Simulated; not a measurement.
# BFH6Si2: one molecule under many settings

How do the results and run time of BFH6Si2 respond when the settings are drawn wide?

Program: an electronic-structure code, Gaussian basis. Level of theory: the settings change from run to run. These are calculated values, not measurements.

**1. The geometry**

An earlier PBE0-D4 in a triple-zeta def2 set relaxation fixed the geometry.

SMILES `F[SiH2]B[SiH3]`, 10 atoms, charge 0, spin multiplicity 1.

Atoms are counted from 1 here; the program's logs count them from 0.

Bond lengths: F1–Si2 1.608 Å, Si2–B3 1.996 Å, Si2–H5 1.489 Å, Si2–H6 1.490 Å, B3–Si4 2.004 Å, B3–H7 1.199 Å, Si4–H8 1.496 Å, Si4–H9 1.487 Å, Si4–H10 1.488 Å. Angles: F1–Si2–B3 113.1°, F1–Si2–H5 107.1°, F1–Si2–H6 107.3°, B3–Si2–H5 110.6°, B3–Si2–H6 109.7°, H5–Si2–H6 108.9°, Si2–B3–Si4 125.2°, Si2–B3–H7 115.5°, Si4–B3–H7 119.2°, B3–Si4–H8 103.6°, B3–Si4–H9 113.4°, B3–Si4–H10 114.2°, H8–Si4–H9 108.0°, H8–Si4–H10 108.1°, H9–Si4–H10 109.1°.

Coordinates:

```csv
atom,x (Å),y (Å),z (Å)
F1,-2.1824,0.9651,0.1160
Si2,-0.8848,1.3176,-0.7650
B3,0.6791,0.1466,-0.3575
Si4,0.6778,-1.3647,0.9580
H5,-1.2787,1.1885,-2.1955
H6,-0.5341,2.7390,-0.4865
H7,1.6616,0.3508,-1.0133
H8,0.1551,-2.5213,0.1664
H9,-0.2370,-1.1458,2.1092
H10,2.0266,-1.7269,1.4709
```

**2. PBE0/def2-mTZVPP**

Set apart from the defaults: unrestricted orbitals.

in.yaml reads:

```yaml
crystal:
  periodic: [false, false, false]
  atoms:
    - {symbol: F, position_ang: [-2.182444, 0.965114, 0.116026]}
    - {symbol: Si, position_ang: [-0.884795, 1.317559, -0.764959]}
    - {symbol: B, position_ang: [0.679092, 0.146649, -0.357465]}
    - {symbol: Si, position_ang: [0.677797, -1.364731, 0.958035]}
    - {symbol: H, position_ang: [-1.278725, 1.188464, -2.195451]}
    - {symbol: H, position_ang: [-0.534081, 2.739025, -0.486548]}
    - {symbol: H, position_ang: [1.661601, 0.350798, -1.013311]}
    - {symbol: H, position_ang: [0.155072, -2.521329, 0.166383]}
    - {symbol: H, position_ang: [-0.236999, -1.145842, 2.109197]}
    - {symbol: H, position_ang: [2.026583, -1.726907, 1.470893]}
basis:
  gaussian: {orbitals: def2-mTZVPP}
magnetization: {spin_polarized: true, initial_magnetization: 0}
hamiltonian: {xc: {name: PBE0}}
output: {forces: true}
```

Command:

```bash
> dft run in.yaml --threads 2 --pin off --events-out ev --progress --plain --max-ram 4352MiB
```

Log, shortened:

```text
Functional definition: PBE0
  name "PBE0"
  cite "Adamo & Barone, J. Chem. Phys. 110, 6158 (1999) doi:10.1063/1.478522"
  cite "Perdew, Burke & Ernzerhof, Phys. Rev. Lett. 77, 3865 (1996) doi:10.1103/PhysRevLett.77.3865"
  parent pbe
[...]
1179 factors; integrals over basis functions are off by at most 1.5e-3 eV
[...]
mean field -19237.56014005 eV, -706.9672954602 hartree, gradient 3.8e-5 eV, S^2 0.000000; 0 other end points of the search recorded, 0 dependent functions left out
[...]
reference -19237.56017709 eV, -706.9672968213 hartree; 24, 24 occupied and 103, 103 virtual orbitals, 1179 factors
Total energy: -19237.56017709 eV, -706.9672968213 hartree
Atom 0 at    -2.182444     0.965114     0.116026 Å, force    -0.238760    -0.057536     0.156894 eV/Å
Atom 1 at    -0.884795     1.317559    -0.764959 Å, force     0.205453     0.091247    -0.173544 eV/Å
Atom 2 at     0.679092     0.146649    -0.357465 Å, force     0.046138     0.009399    -0.021585 eV/Å
Atom 3 at     0.677797    -1.364731     0.958035 Å, force    -0.005386    -0.026731     0.028252 eV/Å
Atom 4 at    -1.278725     1.188464    -2.195451 Å, force     0.000628     0.006896     0.012778 eV/Å
Atom 5 at    -0.534081     2.739025    -0.486548 Å, force    -0.007466    -0.010960    -0.006548 eV/Å
Atom 6 at     1.661601     0.350798    -1.013311 Å, force    -0.004961    -0.003487     0.006346 eV/Å
Atom 7 at     0.155072    -2.521329     0.166383 Å, force     0.006896     0.000985     0.013998 eV/Å
Atom 8 at    -0.236999    -1.145842     2.109197 Å, force     0.007928    -0.008808    -0.009433 eV/Å
Atom 9 at     2.026583    -1.726907     1.470893 Å, force    -0.010470    -0.001004    -0.007157 eV/Å
Dipole moment:     0.291028     0.042450    -0.136724 e Å
```

Run time: 4.8 s. Hardware: 2 threads of Arm Neoverse V2, shared host.

Largest force 0.291 eV/Å, dipole 1.56 D, ⟨S²⟩ 0.000.

**3. wB97M-V/aug-cc-pVTZ**

Set apart from the defaults: multiplicity 3, atoms shaken by 0.08 Å, density fitting with def2-universal-jkfit, finite nuclei, a point charge of -1.00 e beside it.

in.yaml reads:

```yaml
crystal:
  periodic: [false, false, false]
  atoms:
    - {symbol: F, position_ang: [-2.178258, 0.914482, 0.081754]}
    - {symbol: Si, position_ang: [-1.032319, 1.305355, -0.757381]}
    - {symbol: B, position_ang: [0.798355, 0.128286, -0.407611]}
    - {symbol: Si, position_ang: [0.747838, -1.368514, 0.946621]}
    - {symbol: H, position_ang: [-1.378752, 1.091010, -2.121620]}
    - {symbol: H, position_ang: [-0.496158, 2.711246, -0.499075]}
    - {symbol: H, position_ang: [1.704186, 0.322690, -1.118092]}
    - {symbol: H, position_ang: [0.109126, -2.391586, 0.007294]}
    - {symbol: H, position_ang: [-0.170552, -1.321259, 2.192176]}
    - {symbol: H, position_ang: [2.071823, -1.639560, 1.514513]}
basis:
  gaussian: {orbitals: aug-cc-pVTZ, fitting: {mean_field: def2-universal-jkfit}, nuclear_model: gaussian, point_charges: [{charge: -1.00, position_ang: [6.415, 0.728, -0.480]}]}
magnetization: {spin_polarized: true, initial_magnetization: 2}
hamiltonian: {xc: {name: wB97M-V}}
output: {forces: true}
```

Same command.

Log:

```text
Functional definition: wB97M-V
  name "wB97M-V"
  cite "Mardirossian & Head-Gordon, J. Chem. Phys. 144, 214110 (2016) doi:10.1063/1.4952647"
  cite "Becke, J. Chem. Phys. 107, 8554 (1997) doi:10.1063/1.475007"
  cite "Vydrov & Van Voorhis, J. Chem. Phys. 133, 244103 (2010) doi:10.1063/1.3521275"
  # Of w^i u^j: cxij and so on, Table III.
  parameter omega = 0.3/bohr
  parameter cx = 0.15
  parameter cx01 = 1.007
  parameter cx10 = 0.259
  parameter css00 = 0.443
  parameter css04 = -1.437
  parameter css10 = -4.535
  parameter css20 = -3.390
  parameter css43 = 4.278
  parameter cos00 = 1.000
  parameter cos10 = 1.358
  parameter cos20 = 2.924
  parameter cos21 = -8.812
  parameter cos60 = -1.390
  parameter cos61 = 9.142
  parameter b = 6.0
  parameter c = 0.01
  gx(w, u) = 1 - cx + cx01*u + cx10*w
  gss(w, u) = css00 + css04*u^4 + css10*w + css20*w^2 + css43*w^4*u^3
  gos(w, u) = cos00 + cos10*w + (cos20 + cos21*u)*w^2 + (cos60 + cos61*u)*w^6
  exchange = spin_sum(e_x_unif_sr(omega)*gx(b97_w, b97_u_x)) + cx*exact_x_sr(omega) + exact_x_lr(omega)
  correlation = spin_sum(e_c_pw_mod_same_spin*gss(b97_w, b97_u_same))
      + integral(e_c_pw_mod_opposite_spin*gos(b97_w_opposite, b97_u_opposite)) + vv10(b, c)
516 factors; integrals over basis functions are off by at most 1.1e0 eV
516 factors; integrals over basis functions are off by at most 1.4e-3 eV
mean field evaluation 1: about -19239.8039 eV, gradient 2.4e1 eV
mean field evaluation 2: about -19240.6608 eV, gradient 2.3e1 eV
mean field evaluation 4: about -19242.0818 eV, gradient 1.0e0 eV
mean field evaluation 8: about -19242.1008 eV, gradient 3.4e-2 eV
mean field evaluation 16: about -19242.1008 eV, gradient 5.1e-4 eV
mean field -19242.10081728 eV, -707.1341622708 hartree, gradient 8.6e-5 eV, S^2 2.004195; 2 other end points of the search recorded, 0 dependent functions left out
the calculation of the forces begins
reference -19242.10091956 eV, -707.1341660294 hartree; 25, 23 occupied and 305, 307 virtual orbitals, 516 factors
Total energy: -19242.10091956 eV, -707.1341660294 hartree
Atom 0 at    -2.178258     0.914482     0.081754 Å, force    -4.945491    -1.474717     3.748886 eV/Å
Atom 1 at    -1.032319     1.305355    -0.757381 Å, force     6.840548     1.425705    -2.107876 eV/Å
Atom 2 at     0.798355     0.128286    -0.407611 Å, force    -0.460285     0.493145     0.314619 eV/Å
Atom 3 at     0.747838    -1.368514     0.946621 Å, force    -2.072345     0.020765     0.042409 eV/Å
Atom 4 at    -1.378752     1.091010    -2.121620 Å, force    -0.280426    -0.112241    -1.121418 eV/Å
Atom 5 at    -0.496158     2.711246    -0.499075 Å, force    -0.557387    -0.632809    -0.055119 eV/Å
Atom 6 at     1.704186     0.322690    -1.118092 Å, force     0.163173     0.354392    -0.402261 eV/Å
Atom 7 at     0.109126    -2.391586     0.007294 Å, force     0.551362    -0.148881     0.752743 eV/Å
Atom 8 at    -0.170552    -1.321259     2.192176 Å, force     0.430880     0.158112    -0.866773 eV/Å
Atom 9 at     2.071823    -1.639560     1.514513 Å, force     0.335623    -0.076712    -0.308092 eV/Å
Dipole moment:     0.074650     0.221327    -0.123368 e Å
```

Wall time 62 s (2 threads of Arm Neoverse V2, shared host); peak memory 1.3 GiB.

Largest force 7.299 eV/Å, dipole 1.27 D, ⟨S²⟩ 2.004.

**4. wB97/def2-TZVP**

Set apart from the defaults: charge +1, multiplicity 2, atoms shaken by 0.15 Å, the search for lower states set to off.

in.yaml reads:

```yaml
crystal:
  periodic: [false, false, false]
  atoms:
    - {symbol: F, position_ang: [-2.277437, 0.711197, -0.107926]}
    - {symbol: Si, position_ang: [-0.884402, 1.459100, -0.908163]}
    - {symbol: B, position_ang: [0.739111, 0.175396, -0.869322]}
    - {symbol: Si, position_ang: [0.799376, -1.203484, 0.944250]}
    - {symbol: H, position_ang: [-1.108156, 1.255792, -2.184429]}
    - {symbol: H, position_ang: [-0.528507, 3.003656, -0.470925]}
    - {symbol: H, position_ang: [1.382699, 0.139640, -1.156461]}
    - {symbol: H, position_ang: [-0.078150, -2.656062, 0.225885]}
    - {symbol: H, position_ang: [-0.106542, -1.140952, 1.860168]}
    - {symbol: H, position_ang: [2.116913, -1.809553, 1.455833]}
basis:
  gaussian: {orbitals: def2-TZVP}
total_charge: 1
magnetization: {spin_polarized: true, initial_magnetization: 1}
hamiltonian: {xc: {name: wB97}}
scf: {lower_state_search: off}
output: {forces: true}
```

The command is unchanged.

Log, shortened:

```text
Functional definition: wB97
  name "wB97"
  cite "Chai & Head-Gordon, J. Chem. Phys. 128, 084106 (2008) doi:10.1063/1.2834918"
  cite "Becke, J. Chem. Phys. 107, 8554 (1997) doi:10.1063/1.475007"
[...]
  # The coefficients of nought are those of the uniform gas.
[...]
      + integral(e_c_pw_opposite_spin*poly(b97_u_opposite, 1, cos1, cos2, cos3, cos4))
[...]
1093 factors; their error is unknown
435 factors; integrals over basis functions are off by at most 2.2e-5 eV
[...]
mean field -19227.16776384 eV, -706.5853826787 hartree, gradient 6.2e-6 eV, S^2 0.768765; 0 other end points of the search recorded, 0 dependent functions left out
[...]
reference -19227.16775061 eV, -706.5853821925 hartree; 24, 23 occupied and 148, 149 virtual orbitals, 1093 factors
Total energy: -19227.16775061 eV, -706.5853821925 hartree
[...]
Atom 1 at    -0.884402     1.459100    -0.908163 Å, force    -2.086238     0.548684     6.037703 eV/Å
Atom 2 at     0.739111     0.175396    -0.869322 Å, force   -43.937366     2.542843    21.546301 eV/Å
Atom 3 at     0.799376    -1.203484     0.944250 Å, force     2.052312    -4.303497    -4.103553 eV/Å
Atom 4 at    -1.108156     1.255792    -2.184429 Å, force    -0.803882    -0.446012    -4.482730 eV/Å
Atom 5 at    -0.528507     3.003656    -0.470925 Å, force    -0.451174    -2.416075    -0.385167 eV/Å
Atom 6 at     1.382699     0.139640    -1.156461 Å, force    44.297436    -2.709463   -20.608004 eV/Å
Atom 7 at    -0.078150    -2.656062     0.225885 Å, force     1.477690     2.455704     0.134063 eV/Å
Atom 8 at    -0.106542    -1.140952     1.860168 Å, force    -3.482361     1.402522     3.954589 eV/Å
Atom 9 at     2.116913    -1.809553     1.455833 Å, force    -0.503238     1.144318    -0.636251 eV/Å
Dipole moment:     1.074021    -0.052157    -0.143499 e Å
Checks for a lower state left out: stability, starts, cluster_reference, orbital_swaps, neighbouring_geometries, increment
```

Wall time 12 s (2 threads of Arm Neoverse V2, shared host).

Largest force 49.002 eV/Å, ⟨S²⟩ 0.769.

**5. B97/def2-TZVPD**

Set apart from the defaults: density fitting with def2-universal-jkfit.

in.yaml reads:

```yaml
crystal:
  periodic: [false, false, false]
  atoms:
    - {symbol: F, position_ang: [-2.182444, 0.965114, 0.116026]}
    - {symbol: Si, position_ang: [-0.884795, 1.317559, -0.764959]}
    - {symbol: B, position_ang: [0.679092, 0.146649, -0.357465]}
    - {symbol: Si, position_ang: [0.677797, -1.364731, 0.958035]}
    - {symbol: H, position_ang: [-1.278725, 1.188464, -2.195451]}
    - {symbol: H, position_ang: [-0.534081, 2.739025, -0.486548]}
    - {symbol: H, position_ang: [1.661601, 0.350798, -1.013311]}
    - {symbol: H, position_ang: [0.155072, -2.521329, 0.166383]}
    - {symbol: H, position_ang: [-0.236999, -1.145842, 2.109197]}
    - {symbol: H, position_ang: [2.026583, -1.726907, 1.470893]}
basis:
  gaussian: {orbitals: def2-TZVPD, fitting: {mean_field: def2-universal-jkfit}}
hamiltonian: {xc: {name: B97}}
output: {forces: true}
```

Same command.

Log, shortened:

```text
Functional definition: B97
  name "B97"
  cite "Becke, J. Chem. Phys. 107, 8554 (1997) doi:10.1063/1.475007"
[...]
      + integral(e_c_pw_opposite_spin*poly(b97_u_opposite, cos0, cos1, cos2))
516 factors; integrals over basis functions are off by at most 1.6e0 eV
[...]
mean field -19245.28157890 eV, -707.2510531041 hartree, gradient 3.7e-5 eV, S^2 0.000000; 0 other end points of the search recorded, 0 dependent functions left out
[...]
reference -19245.28161818 eV, -707.2510545478 hartree; 24, 24 occupied and 193, 193 virtual orbitals, 516 factors
Total energy: -19245.28161818 eV, -707.2510545478 hartree
Atom 0 at    -2.182444     0.965114     0.116026 Å, force    -0.235323    -0.046869     0.143936 eV/Å
Atom 1 at    -0.884795     1.317559    -0.764959 Å, force     0.139270     0.148299    -0.196239 eV/Å
Atom 2 at     0.679092     0.146649    -0.357465 Å, force     0.097703     0.021246    -0.050545 eV/Å
Atom 3 at     0.677797    -1.364731     0.958035 Å, force     0.019593    -0.113021     0.078271 eV/Å
Atom 4 at    -1.278725     1.188464    -2.195451 Å, force    -0.003743     0.008890     0.012591 eV/Å
Atom 5 at    -0.534081     2.739025    -0.486548 Å, force    -0.011822    -0.009285    -0.005617 eV/Å
Atom 6 at     1.661601     0.350798    -1.013311 Å, force    -0.010586    -0.002474     0.007581 eV/Å
Atom 7 at     0.155072    -2.521329     0.166383 Å, force     0.006097     0.002500     0.016150 eV/Å
Atom 8 at    -0.236999    -1.145842     2.109197 Å, force     0.014577    -0.008233    -0.006831 eV/Å
Atom 9 at     2.026583    -1.726907     1.470893 Å, force    -0.015767    -0.001052     0.000704 eV/Å
Dipole moment:     0.278904     0.036202    -0.123172 e Å
```

It took 9.5 s on 2 threads of Arm Neoverse V2, shared host.

Largest force 0.283 eV/Å, dipole 1.47 D.

(Continued in part 2 of 2.)
